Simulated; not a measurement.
# Li3Au: structure types compared

Which of 3 starting structures gives the lowest energy for Li3Au? Each is relaxed alike.

Program: an electronic-structure code. Level of theory: DFT PBE, scalar-relativistic, plane waves, PAW. These are calculated values, not measurements.

**1. The system as given**

Symmetry: Fm-3m, No. 225, cubic system. The conventional cell has a = 6.302 Å, b = 6.302 Å, c = 6.302 Å, α = 90.00°, β = 90.00°, γ = 90.00°. Li (site symmetry -43m) has 4 Li at 2.73 Å and 4 Au at 2.73 Å as nearest neighbours. Li (site symmetry m-3m) is surrounded by 8 Li at 2.73 Å. Au (site symmetry m-3m) is surrounded by 8 Li at 2.73 Å.

Coordinates:

```
CELL_PARAMETERS angstrom
0.00000 3.15100 3.15100
3.15100 0.00000 3.15100
3.15100 3.15100 0.00000
ATOMIC_POSITIONS crystal
Li 0.25000 0.25000 0.25000
Li 0.75000 0.75000 0.75000
Li 0.50000 0.50000 0.50000
Au 0.00000 0.00000 0.00000
```

This is candidate A: structure reported for this formula (Fm-3m, No. 225).

**2. Probe: one point at the start (candidate A)**

Input file input.yaml:

```yaml
crystal:
  lattice:
    - [0.0, 3.151, 3.151]
    - [3.151, 0.0, 3.151]
    - [3.151, 3.151, 0.0]
  atoms:
    - { symbol: Li, position: [0.25, 0.25, 0.25] }
    - { symbol: Li, position: [0.75, 0.75, 0.75] }
    - { symbol: Li, position: [0.5, 0.5, 0.5] }
    - { symbol: Au, position: [0.0, 0.0, 0.0] }
basis:
  ecutwfc: 420
kpoints:
  mp_grid: { grid: [6, 6, 6] }
hamiltonian:
  xc: pbe
scf:
  occupations: { method: gaussian, width: 0.1 }
  lower_state_search: "off"
output:
  forces: true
  stress: true
  eigenvalues: true
```

The run is started by

```console
$ dft run input.yaml --threads 1 --pin off --max-ram 2560MiB --backend cpu --events-out ev --progress --plain --runs-dir out
```

The log of the run, shortened:

```text
[...]
SCF converged after 6 iterations
Free energy (F): -13764.994236 eV
[...]
E sigma→0 (E₀):  -13764.984979 eV
Entropy (-TS):   -0.018515 eV (-4.629 meV/atom)
Fermi energy:    7.138757 eV
[...]
--- Forces (eV/Å), atoms counted from 1 ---
  atom   1  Li     0.00000000    -0.00000000     0.00000000
  atom   2  Li     0.00000000     0.00000000    -0.00000000
  atom   3  Li     0.00000000     0.00000000     0.00000000
  atom   4  Au    -0.00000000     0.00000000    -0.00000000
[...]
--- Stress (GPa, compression-positive) ---
       -0.060737       0.000000       0.000000
        0.000000      -0.060737       0.000000
       -0.000000      -0.000000      -0.060737
  P = ⅓ Tr σ = -0.0607 GPa (-0.607 kbar)
--- Band table (eV; the first three rows and the last of 16) ---
  k-point 0: bands = ["-98.5910", "-50.0030", "-50.0030", "-50.0030", "-39.3775", "-38.8141", "-38.8013", "1.0904", "2.5891", "2.5891", "2.5891", "2.9584", "2.9584", "11.0355", "11.0355", "11.0355", "12.8647", "12.8647"]
[...]
```

Run time: 2.4 s. Hardware: 1 thread of Intel Xeon Platinum 8259CL at 2.50GHz (Skylake/Cascade Lake), shared host; peak memory 0.36 GiB.

Read-out: pressure -0.1 GPa, largest force 0.00 eV/Å, gap on this mesh none (metal). The gap decides the next run's mesh: 12×12×12 points.

**3. Full relaxation (candidate A)**

Edit input.yaml of step 2 so:

```diff
@@ -13,3 +13,3 @@
 kpoints:
-  mp_grid: { grid: [6, 6, 6] }
+  mp_grid: { grid: [12, 12, 12] }
 hamiltonian:
@@ -18,3 +18,2 @@
   occupations: { method: gaussian, width: 0.1 }
-  lower_state_search: "off"
 output:
@@ -23 +22,6 @@
   eigenvalues: true
+relax:
+  adjacent_minimum: "off"
+  f_tol: 0.01
+  max_steps: 80
+  cell: { stress_tol: 0.05 }
```

The run is started by

```console
$ dft run input.yaml --threads 1 --pin off --max-ram 2560MiB --backend cpu --events-out ev --progress --plain --runs-dir out
```

The log of the run, shortened:

```text
Warning: RAYON_NUM_THREADS=1 ignored (pool sized by the plan → 1); use --threads N
[...]
Pseudopotentials: kind: paw
Pseudopotential: Li, paw, valence charge 3, recommended cutoff 420 eV (normal), Li.paw
Pseudopotential: Au, paw, valence charge 19, recommended cutoff 420 eV (normal), Au.paw
Functional definition: PBE
[...]
Crystal: 4 atoms, lattice volume = 62.571 Å³
[...]
  cell:  # Å, volume = 62.3990 Å³
    - [-2.8024546180925743e-34, 3.148105396548158, 3.148105396548158]
    - [3.148105396548158, -2.0381488131582358e-34, 3.148105396548158]
    - [3.148105396548158, 3.148105396548158, -2.547686016447795e-34]
  atoms:
    - { symbol: Li, position: [0.25, 0.25, 0.25] }
    - { symbol: Li, position: [0.7500000000000001, 0.7500000000000001, 0.7500000000000001] }
    - { symbol: Li, position: [0.5, 0.5, 0.5] }
    - { symbol: Au, position: [-2.419382004612126e-35, 2.8013896895508833e-35, 1.5280307397550272e-35] }
```

Run time: 21 s. Hardware: 1 thread of Intel Xeon Platinum 8259CL at 2.50GHz (Skylake/Cascade Lake), shared host; peak memory 0.44 GiB.

Relaxation path:

| step | E - E(step 1) (eV/cell) | largest force component (eV/Å) | pressure (GPa) | volume (Å³) |
| --- | --- | --- | --- | --- |
| 1 | 0.0000 | 0.0000 | -0.08 | 62.57 |
| 2 | -0.0001 | 0.0000 | 0.01 | 62.40 |
| 3 | 0.0000 | 0.0000 | 0.01 | 62.40 |

Step 1 is the start. Step 3 repeats the geometry before it on a plane-wave basis chosen anew for that cell, so its energy need not be comparable with the rows above.

Lengths and angles in the start's conventional setting:

|  | before | after | change |
| --- | --- | --- | --- |
| a (Å) | 6.302 | 6.296 | -0.1 % |
| b (Å) | 6.302 | 6.296 | -0.1 % |
| c (Å) | 6.302 | 6.296 | -0.1 % |
| volume (Å³/atom) | 15.64 | 15.60 | -0.3 % |
| shortest distance (Å) | 2.729 | 2.726 | -0.1 % |
| space group (0.01 Å) | Fm-3m | Fm-3m | same |

The run keeps the 48 symmetry operations of the start, so it could not have lowered the symmetry.

**4. A further run, with the input changed**

Input file input.yaml:

```yaml
crystal:
  lattice:
    - [0.0, 3.1481053965, 3.1481053965]
    - [3.1481053965, 0.0, 3.1481053965]
    - [3.1481053965, 3.1481053965, 0.0]
  atoms:
    - { symbol: Li, position: [0.25, 0.25, 0.25] }
    - { symbol: Li, position: [0.75, 0.75, 0.75] }
    - { symbol: Li, position: [0.5, 0.5, 0.5] }
    - { symbol: Au, position: [0.0, 0.0, 0.0] }
basis:
  ecutwfc: 420
kpoints:
  mp_grid: { grid: [12, 12, 12] }
hamiltonian:
  xc: pbe
  hubbard: { sites: [{ species: Li, l: f, u_eff: 4.0 }] }
scf:
  occupations: { method: gaussian, width: 0.1 }
  max_iter: 60
output:
  forces: true
  eigenvalues: true
  stress: true
```

The run is started by

```console
$ dft run input.yaml --threads 1 --pin off --max-ram 2560MiB --backend cpu --events-out ev --progress --plain --runs-dir out
```

The log of the run:

```text
Error: inconsistent input (hamiltonian.hubbard.sites[].l, hamiltonian.hubbard.sites[].shell): the file of Li doesn't list 4f, and it can't be added: PBE doesn't bind the shell 4f of the free atom, whose level lies at +0.99 eV. Type an atom or ion with it (hamiltonian.pseudopotentials.projection_atoms), take another file or name another shell
```

It took 0.25 s on 1 thread of Intel Xeon Platinum 8259CL at 2.50GHz (Skylake/Cascade Lake), shared host; peak memory 0.096 GiB.

**5. Reading the log**

The run ended at the input check. It says: «inconsistent input (hamiltonian.hubbard.sites[].l, hamiltonian.hubbard.sites[].shell): the file of Li doesn't list 4f, and it can't be added: PBE doesn't bind the shell 4f of the free atom, whose level lies at +0.99 eV ...»

The suspect setting: hamiltonian.hubbard.sites is [{species: Li, l: f, u_eff: 4.0}]. U was placed on a shell that is absent, full or empty, where it has nothing to correct.

What to do: delete hamiltonian.hubbard.sites.

**6. Candidate B: structure listed in a database for this formula (I4/mmm, No. 139)**

It takes space group I4/mmm (No. 139, tetragonal). Conventional cell: a = 4.052 Å, b = 4.052 Å, c = 7.602 Å, α = 90.00°, β = 90.00°, γ = 90.00°. Li (site symmetry -4m2) is surrounded by 8 Li at 2.78 to 2.87 Å and 4 Au at 2.78 Å. Around Li (site symmetry 4/mmm) lie 8 Li at 2.78 Å and 4 Au at 2.87 Å. Around Au (site symmetry 4/mmm) lie 12 Li at 2.78 to 2.87 Å.

```xyz
4
Lattice="-2.0261 2.0261 3.8011 2.0261 -2.0261 3.8011 2.0261 2.0261 -3.8011" Properties=species:S:1:pos:R:3 pbc="T T T"
Li    0.0000    2.0261    1.9005
Li    2.0261    0.0000    1.9005
Li    0.0000    0.0000    3.8011
Au    0.0000    0.0000    0.0000
```

**7. A first look at the start (candidate B)**

Input file input.yaml:

```yaml
crystal:
  lattice:
    - [-2.026052, 2.026052, 3.801072]
    - [2.026052, -2.026052, 3.801072]
    - [2.026052, 2.026052, -3.801072]
  atoms:
    - { symbol: Li, position: [0.75, 0.25, 0.5] }
    - { symbol: Li, position: [0.25, 0.75, 0.5] }
    - { symbol: Li, position: [0.5, 0.5, 0.0] }
    - { symbol: Au, position: [0.0, 0.0, 0.0] }
basis:
  ecutwfc: 420
kpoints:
  mp_grid: { grid: [6, 6, 6] }
hamiltonian:
  xc: pbe
scf:
  occupations: { method: gaussian, width: 0.1 }
  lower_state_search: "off"
output:
  forces: true
  stress: true
  eigenvalues: true
```

The run is started by

```console
$ dft run input.yaml --threads 1 --pin off --max-ram 2560MiB --backend cpu --events-out ev --progress --plain --runs-dir out
```

The log of the run, shortened:

```text
Warning: RAYON_NUM_THREADS=1 ignored (pool sized by the plan → 1); use --threads N
[...]
[... 4 set-up lines as earlier in the session ...]
[...]
Crystal: 4 atoms, lattice volume = 62.412 Å³
[...]
  atom   4  Au    -0.00000000     0.00000000    -0.00000000
[...]
--- Stress (GPa, compression-positive) ---
        0.280656      -0.000000      -0.000000
       -0.000000       0.280656       0.000000
        0.000000       0.000000      -0.407920
  P = ⅓ Tr σ = 0.0511 GPa (0.511 kbar)
--- Band table (eV; the first three rows and the last of 30) ---
  k-point 0: bands = ["-98.5617", "-49.9772", "-49.9719", "-49.9719", "-39.1660", "-38.8658", "-38.8411", "1.0914", "2.5195", "2.7693", "2.7693", "2.8231", "3.0950", "9.4716", "11.1356", "11.1356", "12.0355", "12.4890"]
[...]
```

It took 3.6 s on 1 thread of Intel Xeon Platinum 8259CL at 2.50GHz (Skylake/Cascade Lake), shared host; peak memory 0.39 GiB.

Read-out: pressure 0.1 GPa, largest force 0.00 eV/Å, gap on this mesh none (metal). By this gap the next run takes a mesh of 16×16×16.

(Continued in part 2 of 2.)
